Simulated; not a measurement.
# CH8Al2Ge: one molecule under many settings, part 2 of 2

Gaussian basis; the settings change from run to run.

### Step 6. RPBE/pcseg-2

Set apart from the defaults: atoms shaken by 0.15 Å, D3(BJ) dispersion, high accuracy.

Contents of in.yaml:

```yaml
crystal:
  periodic: [false, false, false]
  atoms:
    - {symbol: Al, position_ang: [-1.062614, 1.529411, -0.259494]}
    - {symbol: C, position_ang: [0.345544, 0.386393, 0.260526]}
    - {symbol: Al, position_ang: [-0.302282, -1.215328, 1.762156]}
    - {symbol: Ge, position_ang: [0.985424, -0.743317, -1.266448]}
    - {symbol: H, position_ang: [-2.345718, 0.984947, -1.240281]}
    - {symbol: H, position_ang: [-1.205064, 3.257908, 0.304466]}
    - {symbol: H, position_ang: [0.962160, 0.838465, 0.901342]}
    - {symbol: H, position_ang: [-0.826359, -2.113615, 1.352088]}
    - {symbol: H, position_ang: [0.027039, -0.686830, 3.232918]}
    - {symbol: H, position_ang: [1.348603, 0.614599, -2.364108]}
    - {symbol: H, position_ang: [-0.037278, -1.682040, -1.646241]}
    - {symbol: H, position_ang: [1.893979, -1.521969, -0.908859]}
basis:
  gaussian: {orbitals: pcseg-2}
hamiltonian: {xc: {name: RPBE}, dispersion: d3bj}
accuracy: high
```

Launch:

```
> dft run in.yaml --threads 4 --pin off --events-out ev --progress --plain --max-ram 10444MiB
```

The program printed:

```text
Functional definition: RPBE
  name "RPBE"
  cite "Hammer, Hansen & Nørskov, Phys. Rev. B 59, 7413 (1999) doi:10.1103/PhysRevB.59.7413"
  cite "Perdew, Burke & Ernzerhof, Phys. Rev. Lett. 77, 3865 (1996) doi:10.1103/PhysRevLett.77.3865"
  parameter kappa = 0.804
  parameter beta = 0.06672455060314922
  exchange = rpbe_x(kappa = kappa, mu = beta*pi^2/3)
  correlation = pbe_c(beta = beta)
4533 factors; integrals over basis functions are off by at most 3.4e-8 eV
mean field evaluation 1: about -70855.1676 eV, gradient 8.1e1 eV
mean field evaluation 2: about -70785.8928 eV, gradient 1.3e2 eV
mean field evaluation 4: about -70870.8973 eV, gradient 1.3e1 eV
mean field evaluation 8: about -70871.3152 eV, gradient 4.8e-1 eV
mean field evaluation 16: about -70871.3161 eV, gradient 2.6e-4 eV
mean field -70871.31609908 eV, -2604.4728283378 hartree, gradient 2.8e-8 eV, S^2 0.000000; 0 other end points of the search recorded, 0 dependent functions left out
reference -70871.31610455 eV, -2604.4728285387 hartree; 36, 36 occupied and 217, 217 virtual orbitals, 4533 factors
Total energy: -70873.00949747 eV, -2604.5350595807 hartree
```

Wall time 6.5 s (4 threads of AMD EPYC 9R45, shared host); peak memory 1.7 GiB.

### Step 7. wB97X/def2-TZVPD

Set apart from the defaults: high accuracy.

Contents of in.yaml:

```yaml
crystal:
  periodic: [false, false, false]
  atoms:
    - {symbol: Al, position_ang: [-1.088077, 1.600441, -0.213971]}
    - {symbol: C, position_ang: [0.276370, 0.349401, 0.348508]}
    - {symbol: Al, position_ang: [-0.233342, -0.927915, 1.709294]}
    - {symbol: Ge, position_ang: [0.917289, -0.633085, -1.228399]}
    - {symbol: H, position_ang: [-2.239580, 1.115706, -1.193419]}
    - {symbol: H, position_ang: [-1.047275, 3.098064, 0.310383]}
    - {symbol: H, position_ang: [1.094066, 0.947592, 0.771195]}
    - {symbol: H, position_ang: [-1.122256, -2.182099, 1.312956]}
    - {symbol: H, position_ang: [0.237512, -0.709911, 3.209392]}
    - {symbol: H, position_ang: [1.432450, 0.334160, -2.315628]}
    - {symbol: H, position_ang: [-0.230798, -1.468871, -1.815991]}
    - {symbol: H, position_ang: [2.080442, -1.578883, -0.860319]}
basis:
  gaussian: {orbitals: def2-TZVPD}
hamiltonian: {xc: {name: wB97X}}
accuracy: high
output: {forces: true}
```

Same command.

The program printed, cut to the lines that bear on the results:

```text
Functional definition: wB97X
  name "wB97X"
  cite "Chai & Head-Gordon, J. Chem. Phys. 128, 084106 (2008) doi:10.1063/1.2834918"
  cite "Becke, J. Chem. Phys. 107, 8554 (1997) doi:10.1063/1.475007"
[...]
  # The coefficients of nought are those of the uniform gas.
[...]
      + exact_x_lr(omega)
[...]
      + integral(e_c_pw_opposite_spin*poly(b97_u_opposite, 1, cos1, cos2, cos3, cos4))
4259 factors; integrals over basis functions are off by at most 4.6e-9 eV
827 factors; integrals over basis functions are off by at most 2.0e-9 eV
[...]
mean field -70880.37121645 eV, -2604.8055977634 hartree, gradient 4.8e-8 eV, S^2 0.000000; 0 other end points of the search recorded, 0 dependent functions left out
[...]
reference -70880.37121083 eV, -2604.8055975567 hartree; 36, 36 occupied and 213, 213 virtual orbitals, 4259 factors
Total energy: -70880.37121083 eV, -2604.8055975567 hartree
[...]
Atom 2 at    -0.233342    -0.927915     1.709294 Å, force     0.015770     0.028330     0.019579 eV/Å
Atom 3 at     0.917289    -0.633085    -1.228399 Å, force     0.021878     0.024657     0.022638 eV/Å
Atom 4 at    -2.239580     1.115706    -1.193419 Å, force     0.044492     0.024735     0.033562 eV/Å
Atom 5 at    -1.047275     3.098064     0.310383 Å, force    -0.011242    -0.066635    -0.032037 eV/Å
Atom 6 at     1.094066     0.947592     0.771195 Å, force    -0.038068    -0.030736    -0.023380 eV/Å
Atom 7 at    -1.122256    -2.182099     1.312956 Å, force     0.038019     0.043585     0.019375 eV/Å
Atom 8 at     0.237512    -0.709911     3.209392 Å, force    -0.026360    -0.021376    -0.066643 eV/Å
Atom 9 at     1.432450     0.334160    -2.315628 Å, force    -0.016391    -0.030966     0.028421 eV/Å
Atom 10 at    -0.230798    -1.468871    -1.815991 Å, force     0.024048     0.012470     0.005744 eV/Å
Atom 11 at     2.080442    -1.578883    -0.860319 Å, force    -0.035210     0.024596    -0.013806 eV/Å
Dipole moment:     0.136123     0.067073     0.027830 e Å
```

It took 23 s on 4 threads of AMD EPYC 9R45, shared host; peak memory 2.7 GiB.

Largest force 0.075 eV/Å, dipole 0.74 D.

### Step 8. r2SCANh/def2-mTZVP

This run has a grid of angular degree 11, the search for lower states set to full.

Changes to in.yaml since step 7:

```diff
@@ -16,5 +16,4 @@
 basis:
-  gaussian: {orbitals: def2-TZVPD}
-hamiltonian: {xc: {name: wB97X}}
-accuracy: high
-output: {forces: true}
+  gaussian: {orbitals: def2-mTZVP, final_grid: {core_spheres: 5, valence_spheres: 4, degree: 11}}
+hamiltonian: {xc: {name: r2SCANh}}
+scf: {lower_state_search: full}
```

Launched as before.

The program printed, cut to the lines that bear on the results:

```text
Functional definition: r2SCANh
  name "r2SCANh"
  cite "Bursch, Neugebauer, Ehlert & Grimme, J. Chem. Phys. 156, 134105 (2022) doi:10.1063/5.0086040"
  cite "Furness, Kaplan, Ning, Perdew & Sun, J. Phys. Chem. Lett. 11, 8208 (2020) doi:10.1021/acs.jpclett.0c02405"
  cite "Furness, Kaplan, Ning, Perdew & Sun, J. Phys. Chem. Lett. 11, 9248 (2020) doi:10.1021/acs.jpclett.0c03077"
  parent r2scan
[...]
1191 factors; integrals over basis functions are off by at most 1.0e-3 eV
[...]
mean field -70876.14792376 eV, -2604.6503946195 hartree, gradient 5.1e-5 eV, S^2 0.000000; 0 other end points of the search recorded, 0 dependent functions left out
reference -70876.14794636 eV, -2604.6503954501 hartree; 36, 36 occupied and 87, 87 virtual orbitals, 1191 factors
Total energy: -70876.14794636 eV, -2604.6503954501 hartree
```

Run time: 0.8 s. Hardware: 4 threads of AMD EPYC 9R45, shared host.

### Step 9. B2GP-PLYP/def2-SVPD

This run has multiplicity 3, atoms shaken by 0.03 Å, density fitting with cc-pVTZ-jkfit.

Contents of in.yaml:

```yaml
crystal:
  periodic: [false, false, false]
  atoms:
    - {symbol: Al, position_ang: [-1.116511, 1.642034, -0.211787]}
    - {symbol: C, position_ang: [0.288066, 0.374326, 0.365678]}
    - {symbol: Al, position_ang: [-0.204707, -0.909364, 1.697242]}
    - {symbol: Ge, position_ang: [0.865696, -0.584810, -1.253024]}
    - {symbol: H, position_ang: [-2.170545, 1.125076, -1.201569]}
    - {symbol: H, position_ang: [-1.066800, 3.096289, 0.314580]}
    - {symbol: H, position_ang: [1.130721, 0.913294, 0.788548]}
    - {symbol: H, position_ang: [-1.142979, -2.210234, 1.335889]}
    - {symbol: H, position_ang: [0.235194, -0.653759, 3.250378]}
    - {symbol: H, position_ang: [1.424796, 0.318736, -2.256397]}
    - {symbol: H, position_ang: [-0.279330, -1.466582, -1.778431]}
    - {symbol: H, position_ang: [2.072055, -1.569103, -0.840262]}
basis:
  gaussian: {orbitals: def2-SVPD, fitting: {mean_field: cc-pVTZ-jkfit}}
magnetization: {spin_polarized: true, initial_magnetization: 2}
hamiltonian: {xc: {name: B2GP-PLYP}}
```

Same command.

The program printed, cut to the lines that bear on the results:

```text
Functional definition: B2GP-PLYP
  name "B2GP-PLYP"
  cite "Karton, Tarnopolsky, Lamère, Schatz & Martin, J. Phys. Chem. A 112, 12868 (2008) doi:10.1021/jp801805p"
  cite "Becke, Phys. Rev. A 38, 3098 (1988) doi:10.1103/PhysRevA.38.3098"
  cite "Lee, Yang & Parr, Phys. Rev. B 37, 785 (1988) doi:10.1103/PhysRevB.37.785"
[...]
768 factors; integrals over basis functions are off by at most 1.4e-1 eV
[...]
mean field -70831.42908796 eV, -2603.0070077157 hartree, gradient 6.7e-6 eV, S^2 2.010162; 4 other end points of the search recorded, 0 dependent functions left out
20 core orbitals not correlated: weight in the atoms' cores, before any rotation towards them, 1.000 or more for the frozen orbitals, at most 0.000 for the correlated occupied ones
reference -70831.42925935 eV, -2603.0070140141 hartree; 17, 15 occupied and 133, 135 virtual orbitals, 768 factors
second order -16.78511155 eV of doubles, -0.00000000 eV of singles
Total energy: -70837.47189951 eV, -2603.2290769441 hartree
```

Run time: 5.5 s. Hardware: 4 threads of AMD EPYC 9R45, shared host.

⟨S²⟩ 2.010.

### Step 10. SPW92/def2-mTZVP

This run has multiplicity 3, high accuracy.

Contents of in.yaml:

```yaml
crystal:
  periodic: [false, false, false]
  atoms:
    - {symbol: Al, position_ang: [-1.088077, 1.600441, -0.213971]}
    - {symbol: C, position_ang: [0.276370, 0.349401, 0.348508]}
    - {symbol: Al, position_ang: [-0.233342, -0.927915, 1.709294]}
    - {symbol: Ge, position_ang: [0.917289, -0.633085, -1.228399]}
    - {symbol: H, position_ang: [-2.239580, 1.115706, -1.193419]}
    - {symbol: H, position_ang: [-1.047275, 3.098064, 0.310383]}
    - {symbol: H, position_ang: [1.094066, 0.947592, 0.771195]}
    - {symbol: H, position_ang: [-1.122256, -2.182099, 1.312956]}
    - {symbol: H, position_ang: [0.237512, -0.709911, 3.209392]}
    - {symbol: H, position_ang: [1.432450, 0.334160, -2.315628]}
    - {symbol: H, position_ang: [-0.230798, -1.468871, -1.815991]}
    - {symbol: H, position_ang: [2.080442, -1.578883, -0.860319]}
basis:
  gaussian: {orbitals: def2-mTZVP}
magnetization: {spin_polarized: true, initial_magnetization: 2}
hamiltonian: {xc: {name: SPW92}}
accuracy: high
output: {forces: true}
```

Same command.

The program printed, cut to the lines that bear on the results:

```text
Functional definition: SPW92
  name "SPW92"
  cite "Dirac, Proc. Camb. Phil. Soc. 26, 376 (1930) doi:10.1017/S0305004100016108"
  cite "Slater, Phys. Rev. 81, 385 (1951) doi:10.1103/PhysRev.81.385"
  cite "Perdew & Wang, Phys. Rev. B 45, 13244 (1992) doi:10.1103/PhysRevB.45.13244"
[...]
2581 factors; integrals over basis functions are off by at most 6.8e-9 eV
[...]
mean field -70719.77591688 eV, -2598.9038293596 hartree, gradient 1.6e-8 eV, S^2 2.002241; 10 other end points of the search recorded, 0 dependent functions left out
[...]
reference -70719.77592175 eV, -2598.9038295385 hartree; 37, 35 occupied and 86, 88 virtual orbitals, 2581 factors
Total energy: -70719.77592175 eV, -2598.9038295385 hartree
Atom 0 at    -1.088077     1.600441    -0.213971 Å, force    -1.507875    -0.109034     0.041723 eV/Å
Atom 1 at     0.276370     0.349401     0.348508 Å, force     1.980049    -0.181334    -1.122700 eV/Å
Atom 2 at    -0.233342    -0.927915     1.709294 Å, force    -1.357582    -0.543713     0.377190 eV/Å
Atom 3 at     0.917289    -0.633085    -1.228399 Å, force    -0.404281     0.130649     0.351196 eV/Å
Atom 4 at    -2.239580     1.115706    -1.193419 Å, force     0.025095    -0.203340    -0.090745 eV/Å
Atom 5 at    -1.047275     3.098064     0.310383 Å, force     0.357056     0.260848     0.312954 eV/Å
Atom 6 at     1.094066     0.947592     0.771195 Å, force     0.397442     0.126492    -0.008652 eV/Å
Atom 7 at    -1.122256    -2.182099     1.312956 Å, force    -0.032071    -0.035011    -0.220329 eV/Å
Atom 8 at     0.237512    -0.709911     3.209392 Å, force     0.316791     0.376280     0.224333 eV/Å
Atom 9 at     1.432450     0.334160    -2.315628 Å, force     0.066563     0.248579    -0.083599 eV/Å
Atom 10 at    -0.230798    -1.468871    -1.815991 Å, force    -0.024028     0.023849     0.042021 eV/Å
Atom 11 at     2.080442    -1.578883    -0.860319 Å, force     0.182841    -0.094265     0.176608 eV/Å
Dipole moment:     0.568946     0.045031    -0.193962 e Å
```

It took 4.7 s on 4 threads of AMD EPYC 9R45, shared host.

Largest force 2.283 eV/Å, dipole 2.90 D, ⟨S²⟩ 2.002.

### Step 11. All runs side by side

```csv
level,charge,multiplicity,geometry,functions,energy (eV),time
wB97X/aug-cc-pVTZ,-1,2,shaken,389,-70878.693,31 s
RPA/def2-SVP,1,2,"relaxed, point charge",122,-70794.721,9.5 s
PBEsol/def2-SVP,0,1,shaken,122,-70769.793,0.65 s
B3LYP/aug-cc-pVDZ,0,1,relaxed,185,-70880.906,3 s
RPBE/pcseg-2,0,1,shaken,253,-70873.009,6.5 s
wB97X/def2-TZVPD,0,1,relaxed,249,-70880.371,23 s
r2SCANh/def2-mTZVP,0,1,relaxed,123,-70876.148,0.8 s
B2GP-PLYP/def2-SVPD,0,3,shaken,170,-70837.472,5.5 s
SPW92/def2-mTZVP,0,3,relaxed,123,-70719.776,4.7 s
```

### Step 12. Summary of results

This closing draws on all 2 parts.

| quantity | value |
| --- | --- |
| runs | 9 |
| quickest | PBEsol/def2-SVP, 0.65 s |
| slowest | wB97X/aug-cc-pVTZ, 31 s |
| spread of total energies, same state and geometry | 4.8 eV |
| dipole, same state and geometry | 0.73 to 0.74 D |

In words: Run time spans a factor of 48, from PBEsol/def2-SVP to wB97X/aug-cc-pVTZ. The jobs differ in tasks and options as well as level. At the PBE0-D4/def2-TZVP geometry and in the same state, runs without warnings or point charges leave forces up to 0.34 eV/Å (B3LYP/aug-cc-pVDZ), against 12.0 eV/Å where the atoms were moved.
